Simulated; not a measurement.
# NiWO4 (P2/c): from the listed cell to zero pressure

Aim: the volume at which the pressure of NiWO4 (P2/c) vanishes.

Program: an electronic-structure code. Level of theory: DFT PBE, scalar-relativistic, plane waves, PAW. These are calculated values, not measurements.

4 further runs of the same task are left out: 4 set aside as unsound or not needed.

### 1 Starting point

The structure is monoclinic, space group P2/c (No. 13). Conventional cell: a = 4.599 Å, b = 5.661 Å, c = 4.907 Å, α = 90.00°, β = 90.03°, γ = 90.00°. Around Ni (site symmetry 2) lie 6 O at 1.99 to 2.07 Å. Around W (site symmetry 2) lie 6 O at 1.80 to 2.11 Å. Around O (site symmetry 1) lie 2 W at 1.96 to 2.11 Å and 1 Ni at 1.99 Å. Around O (site symmetry 1) lie 1 W at 1.80 Å and 2 Ni at 2.06 to 2.07 Å.

Structure file:

```cif
data_structure
_symmetry_space_group_name_H-M 'P2/c'
_symmetry_Int_Tables_number 13
_cell_length_a 4.5992
_cell_length_b 5.6606
_cell_length_c 4.9068
_cell_angle_alpha 90.000
_cell_angle_beta 90.030
_cell_angle_gamma 90.000
_cell_volume 127.74
loop_
_atom_site_label
_atom_site_type_symbol
_atom_site_symmetry_multiplicity
_atom_site_Wyckoff_symbol
_atom_site_fract_x
_atom_site_fract_y
_atom_site_fract_z
_atom_site_occupancy
Ni1 Ni 2 f 0.50000 0.66160 0.25000 1
W1 W 2 e 0.00000 0.17860 0.25000 1
O1 O 4 g 0.22410 0.11050 0.92040 1
O2 O 4 g 0.26440 0.37720 0.39530 1
```

The moments start at Ni 2.00 μB.

### 2 First run, at the start cell

input.yaml

```yaml
crystal:
  lattice:
    - [4.5992, 0.0, 0.0]
    - [0.0, 5.6606, 0.0]
    - [-0.0025691944, 0.0, 4.9067993274]
  atoms:
    - { symbol: Ni, position: [0.5, 0.6616, 0.25], spin: 2.0 }
    - { symbol: Ni, position: [0.5, 0.3384, 0.75], spin: 2.0 }
    - { symbol: W, position: [0.0, 0.1786, 0.25] }
    - { symbol: W, position: [0.0, 0.8214, 0.75] }
    - { symbol: O, position: [0.2241, 0.1105, 0.9204] }
    - { symbol: O, position: [0.7759, 0.1105, 0.5796] }
    - { symbol: O, position: [0.7759, 0.8895, 0.0796] }
    - { symbol: O, position: [0.2241, 0.8895, 0.4204] }
    - { symbol: O, position: [0.2644, 0.3772, 0.3953] }
    - { symbol: O, position: [0.7356, 0.3772, 0.1047] }
    - { symbol: O, position: [0.7356, 0.6228, 0.6047] }
    - { symbol: O, position: [0.2644, 0.6228, 0.8953] }
basis:
  ecutwfc: 420
  ecutrho_ratio: 4
kpoints:
  mp_grid: { grid: [6, 4, 6] }
hamiltonian:
  xc: pbe
scf:
  occupations: { method: gaussian, width: 0.05 }
output:
  forces: true
  stress: true
  eigenvalues: true
  populations: true
magnetization:
  spin_polarized: true
relax:
  f_tol: 0.01
  max_steps: 60
  cell: { stress_tol: 0.04 }
```

Launch:

```sh
> dft run input.yaml --threads 4 --pin off --max-ram 10240MiB --backend cpu --events-out ev --progress --plain --runs-dir out
```

Output:

```text
Warning: RAYON_NUM_THREADS=4 ignored (pool sized by the plan → 4); use --threads N
Engine: dft, x86_64-unknown-linux-gnu
Pseudopotentials: kind: paw
Pseudopotential: Ni, paw, valence charge 18, recommended cutoff 420 eV (normal), Ni.paw
Pseudopotential: W, paw, valence charge 14, recommended cutoff 420 eV (normal), W.paw
Pseudopotential: O, paw, valence charge 6, recommended cutoff 420 eV (normal), O.paw
Functional definition: PBE
  parameter kappa = 0.804
  parameter beta = 0.06672455060314922
  exchange = pbe_x(kappa = kappa, mu = beta*pi^2/3)
  correlation = pbe_c(beta = beta)
Crystal: 12 atoms, lattice volume = 127.745 Å³
Basis set: ecut = 420 eV, 2499 PW (Γ), exchange–correlation on 64×80×72 points (8 copies of the dense FFT grid, shifted against one another)
Bands: 70, of which v1, the nominal top of the filled ones, is band 56 counted from 1 (55 counted from 0)
Symmetry: 4 space group operations
Space group: P2/c (ITA 13), of the structure as read, at distance tolerance 5.0e-5 Å
Magnetic group: BNS 13.65 (UNI 72), of the structure as read, at distance tolerance 5.0e-5 Å
k-points: 60 of 144
Non-local potential: Ni, projectors of the file, l = 0: 3, l = 1: 2, l = 2: 3, l = 3: 1
Non-local potential: W, projectors of the file, l = 0: 3, l = 1: 2, l = 2: 2, l = 3: 1
Non-local potential: O, projectors of the file, l = 0: 2, l = 1: 2, l = 2: 1
PAW form: soft (Blöchl's): semilocal exchange-correlation on the pseudo side does not see the compensation charge
PAW one-centre angular grid: Ni, 590 points (default); XC on 64 Gauss nodes
PAW one-centre angular grid: W, 590 points (default); XC on 64 Gauss nodes
PAW one-centre angular grid: O, 110 points (default); XC on 64 Gauss nodes
Initial density: superposition of atomic densities (chi_scale 0.1, normalization cell, long waves kept (reshape's long-wave potential 0.11 eV rms))
Starting moments: Σ|m| = 4 μB on 2 of 12 sites
Initial wavefunctions: pseudopotential atomic-orbital guess
Functional: x = pbe(κ = 0.804, μ = 0.2195149727645171), c = pbe(β = 0.06672455060314922)
SCF iter   1: F=—  HF=-36995.720388 eV  |F-HF|=—  |Δ(HF+E_count)|=         —  Δρ=1.48e-1 (↑8.66e-2 ↓1.48e-1)  dr2=7.01e1  dr2_m=2.33e0  M=3.976 μB ∫|m|=3.978 μB  β_m=0.30  ethr=3.10e-3  ⟨swp⟩=6.0  Hψ=29715  notcnv=0  defer=6
Mixer restart at iter 1: flushing history
preconditioner: auto → Kerker (q_TF=auto, 2.669 Å⁻¹)  [metal: Δε(μ)=0.019 eV  Ē_g=12.296 eV  σ=0.050 eV  W_gap=0.21  n_scr=38 (ndim 8)  ℏωp=29.4 eV  f_vac=0.001  D(μ)=2.51/eV (n_scr^D=18)]
spin=Collinear: Kerker preconditioning applied to the charge; magnetization (m = ρ↑ − ρ↓) channel mixes plain (no charge-response kernel on spin).
SCF iter   2: F=—  HF=-36991.131297 eV  |F-HF|=—  |Δ(HF+E_count)|=    4.59e0  Δρ=6.11e-2 (↑4.15e-2 ↓6.11e-2)  dr2=1.89e1  dr2_m=4.98e-1  M=4.000 μB ∫|m|=4.018 μB  β_m=0.39  ethr=3.10e-3  ⟨swp⟩=3.2  Hψ=18489  notcnv=0  defer=734
preconditioner: auto → Resta (q_TF=auto, 2.669 Å⁻¹)  ε∞=7.3  [insulator: Δε(μ)=0.371 eV  Ē_g=11.694 eV  σ=0.050 eV  W_gap=1.00  n_scr=38 (ndim 8)  ℏωp=29.4 eV  f_vac=0.001  D(μ)=0.00/eV (n_scr^D=0)  ε∞_Penn≈7.3]
spin=Collinear: Resta preconditioning applied to the charge; magnetization (m = ρ↑ − ρ↓) channel mixes plain (no charge-response kernel on spin).
SCF iter   3: F=—  HF=-36989.099009 eV  |F-HF|=—  |Δ(HF+E_count)|=    2.03e0  Δρ=2.99e-2 (↑1.77e-2 ↓2.99e-2)  dr2=3.38e0  dr2_m=1.10e-1  M=4.000 μB ∫|m|=4.045 μB  β_m=0.46  ethr=3.10e-3  ⟨swp⟩=2.5  Hψ=14247  notcnv=0  defer=1074
SCF iter   4: F=—  HF=-36988.561291 eV  |F-HF|=—  |Δ(HF+E_count)|=   5.38e-1  Δρ=1.31e-2 (↑9.56e-3 ↓1.31e-2)  dr2=4.67e-1  dr2_m=1.43e-2  M=4.000 μB ∫|m|=4.071 μB  β_m=0.53  ethr=3.02e-3  ⟨swp⟩=2.0  Hψ=10789  notcnv=0  defer=1074
SCF iter   5: F=—  HF=-36988.577580 eV  |F-HF|=—  |Δ(HF+E_count)|=   1.63e-2  Δρ=1.13e-2 (↑4.91e-3 ↓1.13e-2)  dr2=1.73e-1  dr2_m=1.81e-2  M=4.000 μB ∫|m|=4.084 μB  β_m=0.77  ethr=4.17e-4  ⟨swp⟩=3.2  Hψ=14821  notcnv=0  defer=1021
SCF iter   6: F=—  HF=-36988.675661 eV  |F-HF|=—  |Δ(HF+E_count)|=         —  Δρ=2.37e-3 (↑1.42e-3 ↓2.37e-3)  dr2=5.82e-3  dr2_m=2.54e-3  M=4.000 μB ∫|m|=4.084 μB  β_m=0.77  ethr=1.55e-4  ⟨swp⟩=2.7  Hψ=14532  notcnv=0  defer=1021
Mixer restart at iter 6: flushing history
SCF iter   7: F=—  HF=-36988.682229 eV  |F-HF|=—  |Δ(HF+E_count)|=   6.57e-3  Δρ=1.69e-3 (↑1.69e-3 ↓1.27e-3)  dr2=7.77e-3  dr2_m=1.14e-4  M=4.000 μB ∫|m|=4.083 μB  β_m=0.79  ethr=5.20e-6  ⟨swp⟩=2.0  Hψ=16643  notcnv=0  defer=1032
SCF iter   8: F=—  HF=-36988.683013 eV  |F-HF|=—  |Δ(HF+E_count)|=   7.85e-4  Δρ=1.40e-3 (↑8.83e-4 ↓1.40e-3)  dr2=3.85e-3  dr2_m=1.39e-4  M=4.000 μB ∫|m|=4.084 μB  β_m=0.65  ethr=5.20e-6  ⟨swp⟩=2.0  Hψ=15709  notcnv=0  defer=1054
SCF iter   9: F=—  HF=-36988.682024 eV  |F-HF|=—  |Δ(HF+E_count)|=   9.90e-4  Δρ=2.04e-4 (↑1.66e-4 ↓2.04e-4)  dr2=2.01e-4  dr2_m=2.11e-6  M=4.000 μB ∫|m|=4.083 μB  β_m=0.73  ethr=3.44e-6  ⟨swp⟩=2.0  Hψ=15227  notcnv=0  defer=1021
SCF iter  10: F=—  HF=-36988.682138 eV  |F-HF|=—  |Δ(HF+E_count)|=   1.15e-4  Δρ=1.09e-4 (↑8.85e-5 ↓1.09e-4)  dr2=4.97e-5  dr2_m=5.06e-7  M=4.000 μB ∫|m|=4.083 μB  β_m=0.86  ethr=1.80e-7  ⟨swp⟩=2.0  Hψ=12242  notcnv=0  defer=1021
SCF iter  11: F=—  HF=-36988.682163 eV  |F-HF|=—  |Δ(HF+E_count)|=   2.50e-5  Δρ=7.59e-5 (↑6.29e-5 ↓7.59e-5)  dr2=1.60e-5  dr2_m=2.20e-7  M=4.000 μB ∫|m|=4.083 μB  β_m=0.86  ethr=4.44e-8  ⟨swp⟩=2.0  Hψ=12728  notcnv=0  defer=1021
SCF iter  12: F=—  HF=-36988.682166 eV  |F-HF|=—  |Δ(HF+E_count)|=   2.54e-6  Δρ=8.79e-6 (↑8.79e-6 ↓6.67e-6)  dr2=2.73e-7  dr2_m=1.31e-8  M=4.000 μB ∫|m|=4.083 μB  β_m=0.88  ethr=1.43e-8  ⟨swp⟩=2.0  Hψ=12083  notcnv=0  defer=1021
SCF iter  13: F=—  HF=-36988.682166 eV  |F-HF|=—  |Δ(HF+E_count)|=   3.39e-7  Δρ=8.97e-6 (↑4.35e-6 ↓8.97e-6)  dr2=1.64e-7  dr2_m=8.68e-9  M=4.000 μB ∫|m|=4.083 μB  β_m=0.94  ethr=2.44e-10  ⟨swp⟩=2.0  Hψ=15120  notcnv=0  defer=1021
SCF iter  14: F=—  HF=-36988.682166 eV  |F-HF|=—  |Δ(HF+E_count)|=   3.09e-8  Δρ=2.03e-6 (↑2.00e-6 ↓2.03e-6)  dr2=2.32e-8  dr2_m=2.85e-10  M=4.000 μB ∫|m|=4.083 μB  β_m=0.89  ethr=1.47e-10  ⟨swp⟩=2.0  Hψ=12224  notcnv=0  defer=1021
SCF iter  15: F=-36988.682166 eV  HF=-36988.682166 eV  |F-HF|=2.00e-9  |Δ(HF+E_count)|=   1.34e-9  Δρ=9.44e-7 (↑5.19e-7 ↓9.44e-7)  dr2=3.14e-9  dr2_m=1.09e-10  M=4.000 μB ∫|m|=4.083 μB  ethr=2.07e-11  ⟨swp⟩=9.9  Hψ=34983  notcnv=0
SCF 1 converged in 15 iterations: F = -36988.682166 eV  dr2 = 3.14e-9
relax step   1: F+E_penalty+E_count = -36988.68216626 eV  Δ(F+E_penalty+E_count) = +0.000e0 eV  max|allowed force component| = 7.010e-1 eV/Å  Δτ_max = 0.0000 Å  P = +2.929 GPa  Ω = 127.745 Å³  (15 SCF iters, dr2 threshold 1.00e-7 eV, accepted)
[... from here on, the SCF cycles and remarks between the steps are left out ...]
relax step   2: F+E_penalty+E_count = -36988.79278817 eV  Δ(F+E_penalty+E_count) = -1.106e-1 eV  max|allowed force component| = 3.712e-1 eV/Å  Δτ_max = 0.0418 Å  P = +0.848 GPa  Ω = 129.068 Å³  energy of the carried Pulay correction = -6.404e-3 eV  (9 SCF iters, dr2 threshold 1.20e-6 eV, accepted)
relax step   3: F+E_penalty+E_count = -36988.82001581 eV  Δ(F+E_penalty+E_count) = -2.723e-2 eV  max|allowed force component| = 2.286e-1 eV/Å  Δτ_max = 0.0133 Å  P = -0.041 GPa  Ω = 130.053 Å³  energy of the carried Pulay correction = -1.113e-2 eV  (8 SCF iters, dr2 threshold 1.20e-6 eV, accepted)
relax step   4: F+E_penalty+E_count = -36988.79932498 eV  Δ(F+E_penalty+E_count) = +2.069e-2 eV  max|allowed force component| = 7.708e-1 eV/Å  Δτ_max = 0.0345 Å  P = -0.278 GPa  Ω = 131.136 Å³  energy of the carried Pulay correction = -1.628e-2 eV  (8 SCF iters, dr2 threshold 1.20e-6 eV, rejected (line search))
relax step   5: F+E_penalty+E_count = -36988.83138083 eV  Δ(F+E_penalty+E_count) = -1.137e-2 eV  max|allowed force component| = 4.021e-2 eV/Å  Δτ_max = 0.0150 Å  P = +0.127 GPa  Ω = 130.322 Å³  energy of the carried Pulay correction = -1.241e-2 eV  (13 SCF iters, accepted)
relax step   6: F+E_penalty+E_count = -36988.83058543 eV  Δ(F+E_penalty+E_count) = +7.954e-4 eV  max|allowed force component| = 5.613e-2 eV/Å  Δτ_max = 0.0051 Å  P = -0.506 GPa  Ω = 130.505 Å³  energy of the carried Pulay correction = -1.329e-2 eV  (7 SCF iters, dr2 threshold 6.38e-7 eV, accepted)
relax step   7: F+E_penalty+E_count = -36988.83223976 eV  Δ(F+E_penalty+E_count) = -1.654e-3 eV  max|allowed force component| = 1.333e-2 eV/Å  Δτ_max = 0.0024 Å  P = +0.018 GPa  Ω = 130.327 Å³  energy of the carried Pulay correction = -1.244e-2 eV  (5 SCF iters, dr2 threshold 7.99e-7 eV, accepted)
relax step   8: F+E_penalty+E_count = -36988.83220471 eV  Δ(F+E_penalty+E_count) = +3.505e-5 eV  max|allowed force component| = 2.472e-3 eV/Å  Δτ_max = 0.0007 Å  P = +0.008 GPa  Ω = 130.340 Å³  energy of the carried Pulay correction = -1.250e-2 eV  (7 SCF iters, dr2 threshold 1.11e-8 eV, accepted)
relax step   9: F+E_penalty+E_count = -36988.84596430 eV  Δ(F+E_penalty+E_count) = -1.376e-2 eV  max|allowed force component| = 2.466e-3 eV/Å  Δτ_max = 0.0000 Å  P = +0.176 GPa  Ω = 130.340 Å³  stress off target by 1.94e-1 GPa  SCF on the basis re-selected at this cell (its energy is not comparable with the rows above)  (12 SCF iters)
relax step  10: F+E_penalty+E_count = -36988.84532334 eV  Δ(F+E_penalty+E_count) = +6.410e-4 eV  max|allowed force component| = 5.752e-3 eV/Å  Δτ_max = 0.0007 Å  P = -0.016 GPa  Ω = 130.491 Å³  energy of the carried Pulay correction = -7.176e-4 eV  (8 SCF iters, dr2 threshold 9.45e-8 eV, accepted)
relax step  11: F+E_penalty+E_count = -36988.84535792 eV  Δ(F+E_penalty+E_count) = -3.458e-5 eV  max|allowed force component| = 6.126e-3 eV/Å  Δτ_max = 0.0005 Å  P = +0.001 GPa  Ω = 130.485 Å³  energy of the carried Pulay correction = -6.877e-4 eV  (7 SCF iters, dr2 threshold 5.07e-9 eV, accepted)
relax step  12: F+E_penalty+E_count = -36988.84608368 eV  Δ(F+E_penalty+E_count) = -7.258e-4 eV  max|allowed force component| = 6.138e-3 eV/Å  Δτ_max = 0.0000 Å  P = +0.005 GPa  Ω = 130.485 Å³  stress off target by 2.55e-2 GPa  SCF on the basis re-selected at this cell (its energy is not comparable with the rows above)  (8 SCF iters)
basis re-selected at this cell: Δ(F+E_penalty+E_count) = -7.258e-4 eV, ΔP = +0.004 GPa vs the last step (what re-selecting the basis moved, of the pressure what is left beyond the Pulay correction that the steps carried, after the strain that the cell walked since its last selection, with what the two solves' SCF thresholds leave and, on support functions, any second-order correction that the steps lacked; it is no measure of the basis error at this ecutwfc). This SCF's stress stands 2.55e-2 GPa from its target on what of the cell is left free (relax.cell.stress_tol is 4.00e-2 GPa) and its largest allowed force component is 6.14e-3 eV/Å (relax.f_tol is 1.00e-2 eV/Å): within both
WARN: an SCF from antiferromagnetic starting moments (-2.00, 2.00, 0.00, 0.00, 0.00, 0.00, 0.00, 0.00, 0.00, 0.00, 0.00, 0.00 Bohr magnetons, atom by atom) was not made, by what the run has read of turns of its moments that order reads lower: the deck asks for what bars it, or types moments that do (magnetization.spin_polarized, in the input reference, names some of the keys), or the run goes by scf.lower_state_search: light, the default, which as a rule tries one only behind a close that has lost an order of both signs, or on which an open d or half-filled 4f shell of a PAW file has lost a moment that was set nearer to Hund's than to what is left; or, under a Hubbard U, one that names an f shell that the input leaves bare beside given moments, or a larger moment for a shell of low spin that is given one. standard, with a start from the atoms, tries one behind each close (in a relaxation, ahead of its steps or at their end). To set out from that order, type those moments (crystal.atoms[].spin; where shells were raised to Hund's moment, beside crystal.symmetry.detect: false) under scf.lower_state_search: light. The bands of the close that named these starting moments, or of the one ahead of a search that led to it (under cold or Methfessel-Paxton smearing those of the Gaussian ahead of it) read a cost of -16.23 meV for the turn to them, carried on from a small turn (-16.23 by the pairs of d shells alone)
SCF converged after 8 iterations
Magnetization: 4.0000 μB (58.0000 up, 54.0000 down)
Absolute magnetization: 4.0898 μB (∫|ρ↑−ρ↓|, with the PAW one-centre terms)
Spin contamination: 0.0119 ħ² per cell (⟨S²⟩ above its minimum at these occupations)
Per-site moments (μB) at R_I (Å): [(1.5428220129675103, 0.8431915268773215), (1.5428220129675108, 0.843191526877322), (0.0323991581349476, 0.7506012452035933), (0.0323991581349474, 0.7506012452035932), (0.06358001934219745, 0.7919347050790614), (0.06358001934219748, 0.7919347050790612), (0.06358001934219734, 0.7919347050790616), (0.06358001934219736, 0.791934705079061), (0.09208207098056287, 0.7506012452035933), (0.0920820709805629, 0.7506012452035933), (0.09208207098056287, 0.7506012452035936), (0.09208207098056286, 0.7506012452035932)]
Free energy (F): -36988.846084 eV
Harris-Foulkes:  -36988.846084 eV  (|F-HF|=1.46e-11)
Internal energy: -36988.846084 eV  (E = F + TS)
E sigma→0 (E₀):  -36988.846084 eV
Fermi energy:    10.875145 eV
--- Per-component energies (eV) ---
  E_band       = -1273.870892
  E_kinetic    = 2839.359156
  E_local      = -13473.546826  (includes V_loc(G=0)·N_el)
  E_nonlocal   = 1663.580394
  E_hartree    = 5359.056438
  E_xc         = -1282.300762
  E_vxc        = -1433.900731  (∫ρ·V_xc dr)
  E_paw        = -21650.742414  (= ΣΔE_a)
  E_vpaw       = -1587.496073  (= ΣTr[D̂ρ^β])
  E_aug_tail   = 0.020677  (compensation charges beyond the density's cutoff)
  E_ewald      = -10444.272746
  E_smearing   = -0.000000  (= −TS)
  E_closure    = 0.000000  (closes the sum)
  Σ components = -36988.846084   (vs F -36988.846084, Δ=0.00e0)
--- Forces (eV/Å), atoms counted from 1 ---
  atom   1  Ni     0.00000000    -0.00053725     0.00000000
  atom   2  Ni    -0.00000000     0.00053725    -0.00000000
  atom   3  W      0.00000000    -0.00613842     0.00000000
  atom   4  W     -0.00000000     0.00613842    -0.00000000
  atom   5  O     -0.00074258    -0.00074770     0.00142291
  atom   6  O      0.00074258    -0.00074770    -0.00142291
  atom   7  O      0.00074258     0.00074770    -0.00142291
  atom   8  O     -0.00074258     0.00074770     0.00142291
  atom   9  O      0.00157005     0.00234535     0.00144932
  atom  10  O     -0.00157005     0.00234535    -0.00144932
  atom  11  O     -0.00157005    -0.00234535    -0.00144932
  atom  12  O      0.00157005    -0.00234535     0.00144932
  max |Σ_I F_I| component: 4.34e-19 eV/Å
--- Stress (GPa, compression-positive) ---
        0.009965       0.000000       0.019160
        0.000000       0.004279       0.000000
        0.019161       0.000000       0.001882
  P = ⅓ Tr σ = 0.0054 GPa (0.054 kbar)
--- Band table (eV; the first three rows and the last of 120) ---
  k-point 0 ↑: bands = ["-93.5508", "-93.5503", "-64.7578", "-64.7494", "-53.9336", "-53.9326", "-53.9320", "-53.9252", "-53.9069", "-53.9038", "-29.1510", "-29.1136", "-29.0609", "-29.0189", "-28.9852", "-28.9579", "-8.9614", "-7.7091", "-7.6000", "-7.4719", "-7.4550", "-7.3641", "-6.9701", "-6.7533", "3.2988", "3.6754", "4.0645", "4.0732", "4.4973", "4.6641", "4.9395", "5.1679", "5.2602", "5.8173", "5.9046", "6.1964", "6.4015", "6.4553", "6.8952", "7.0484", "7.1153", "7.4570", "8.0467", "8.0761", "8.0925", "8.4270", "8.6027", "8.8884", "8.9715", "8.9776", "9.1255", "9.1986", "9.2473", "9.4594", "9.5245", "9.5294", "9.6259", "10.3219", "12.7964", "13.1067", "13.3016", "13.3781", "13.9830", "14.1678", "15.7921", "16.8938", "17.5134", "17.7981", "18.1974", "20.4526"]
[... 3 lines left out ...]
--- Relaxed structure (10 steps of the walk, 9 accepted, 2 SCFs on fresh bases) ---
  F+E_penalty+E_count = -36988.84608368 eV   max|allowed force component| = 6.138e-3 eV/Å   (the final SCF, on the basis selected at the relaxed cell)
  cell:  # Å, volume = 130.4846 Å³
    - [4.61315827287296, 1.5559408626285683e-19, -0.00046715564594297404]
    - [1.915019752782065e-19, 5.713393801864669, -1.686931553126124e-17]
    - [-0.003075391244190942, -1.4622979561935747e-17, 4.95070335760412]
  atoms:
    - { symbol: Ni, position: [0.5, 0.6544091897152566, 0.24999999999999994] }
    - { symbol: Ni, position: [0.5, 0.34559081028474337, 0.7499999999999999] }
    - { symbol: W, position: [-8.131516293641283e-20, 0.1783279342668189, 0.24999999999999997] }
    - { symbol: W, position: [-1.0842021724855044e-19, 0.8216720657331811, 0.7499999999999999] }
    - { symbol: O, position: [0.2202544794345401, 0.10981858953294539, 0.9307598108503312] }
    - { symbol: O, position: [0.7797455205654601, 0.10981858953294539, 0.5692401891496687] }
    - { symbol: O, position: [0.7797455205654599, 0.8901814104670547, 0.0692401891496687] }
    - { symbol: O, position: [0.2202544794345401, 0.8901814104670547, 0.43075981085033127] }
    - { symbol: O, position: [0.2597134574567725, 0.3770724882101179, 0.4048365611940089] }
    - { symbol: O, position: [0.7402865425432276, 0.3770724882101179, 0.09516343880599092] }
    - { symbol: O, position: [0.7402865425432275, 0.6229275117898821, 0.5951634388059908] }
    - { symbol: O, position: [0.2597134574567725, 0.6229275117898821, 0.904836561194009] }
--- Löwdin populations: 12 sites ---
  site symbol       q [e]    m [muB]
     0     Ni     16.8042     1.5217
     1     Ni     16.8042     1.5217
     2      W     12.1713     0.0693
     3      W     12.1713     0.0693
     4      O      6.7168     0.0824
     5      O      6.7168     0.0824
     6      O      6.7168     0.0824
     7      O      6.7168     0.0824
     8      O      6.6716     0.1204
     9      O      6.6716     0.1204
    10      O      6.6716     0.1204
    11      O      6.6716     0.1204
  spilling = 0.004425 (of n_electrons = 112.000000)
```

Caution: the run may have ended on a state that is not the lowest.

Run time: 8.9 min. Hardware: 4 threads of Intel Xeon at 2.50GHz (Skylake/Cascade Lake), shared host; peak memory 1.1 GiB.

Relaxation path:

```tsv
step	energy from step 1 (meV/atom)	largest force component (eV/Å)	pressure (GPa)	volume (Å³/atom)
1	0.0	0.701	2.93	10.645
2	-9.2	0.371	0.85	10.756
3	-11.5	0.229	-0.04	10.838
4	-9.8	0.771	-0.28	10.928
5	-12.4	0.040	0.13	10.860
6	-12.4	0.056	-0.51	10.875
7	-12.5	0.013	0.02	10.861
8	-12.5	0.002	0.01	10.862
9	-13.6	0.002	0.18	10.862
10	-13.6	0.006	-0.02	10.874
11	-13.6	0.006	0.00	10.874
12	-13.7	0.006	0.01	10.874
```

Step 1 is the start. Step 4 was tried and not accepted. Step 9 repeats a cell on a basis chosen anew, so the energy can jump there without a move. Step 12 repeats the geometry before it on a plane-wave basis chosen anew for the final cell, which shifts the energy by -0.1 meV/atom.

In short: volume 10.874 Å³/atom, pressure 0.01 GPa, gap on the mesh 0.66 eV, moments in the atoms' spheres Ni 1.54; O 0.06, 0.09 μB.

### 3 Outcome

| quantity | value |
| --- | --- |
| volume | 10.874 Å³/atom |
| pressure | 0.01 GPa |
| conventional cell | a = 4.613 Å, b = 5.713 Å, c = 4.951 Å, α = 90.00°, β = 90.04°, γ = 90.00° |
| gap on the mesh | 0.66 eV |
| moments in the spheres | Ni 1.54; O 0.06, 0.09 μB |

In words: The volume went from 10.65 to 10.87 Å³/atom (+2.1 %), where 0.01 GPa is left. Only the order of the starting moments is followed; others weren't tried in this session. Spin–orbit coupling is left out, though the cell holds W; in elements this heavy it can shift levels and gaps by tenths of an eV.

These are semilocal Kohn-Sham gaps, which aren't the measured quantity. Such gaps usually fall short of the measured ones.
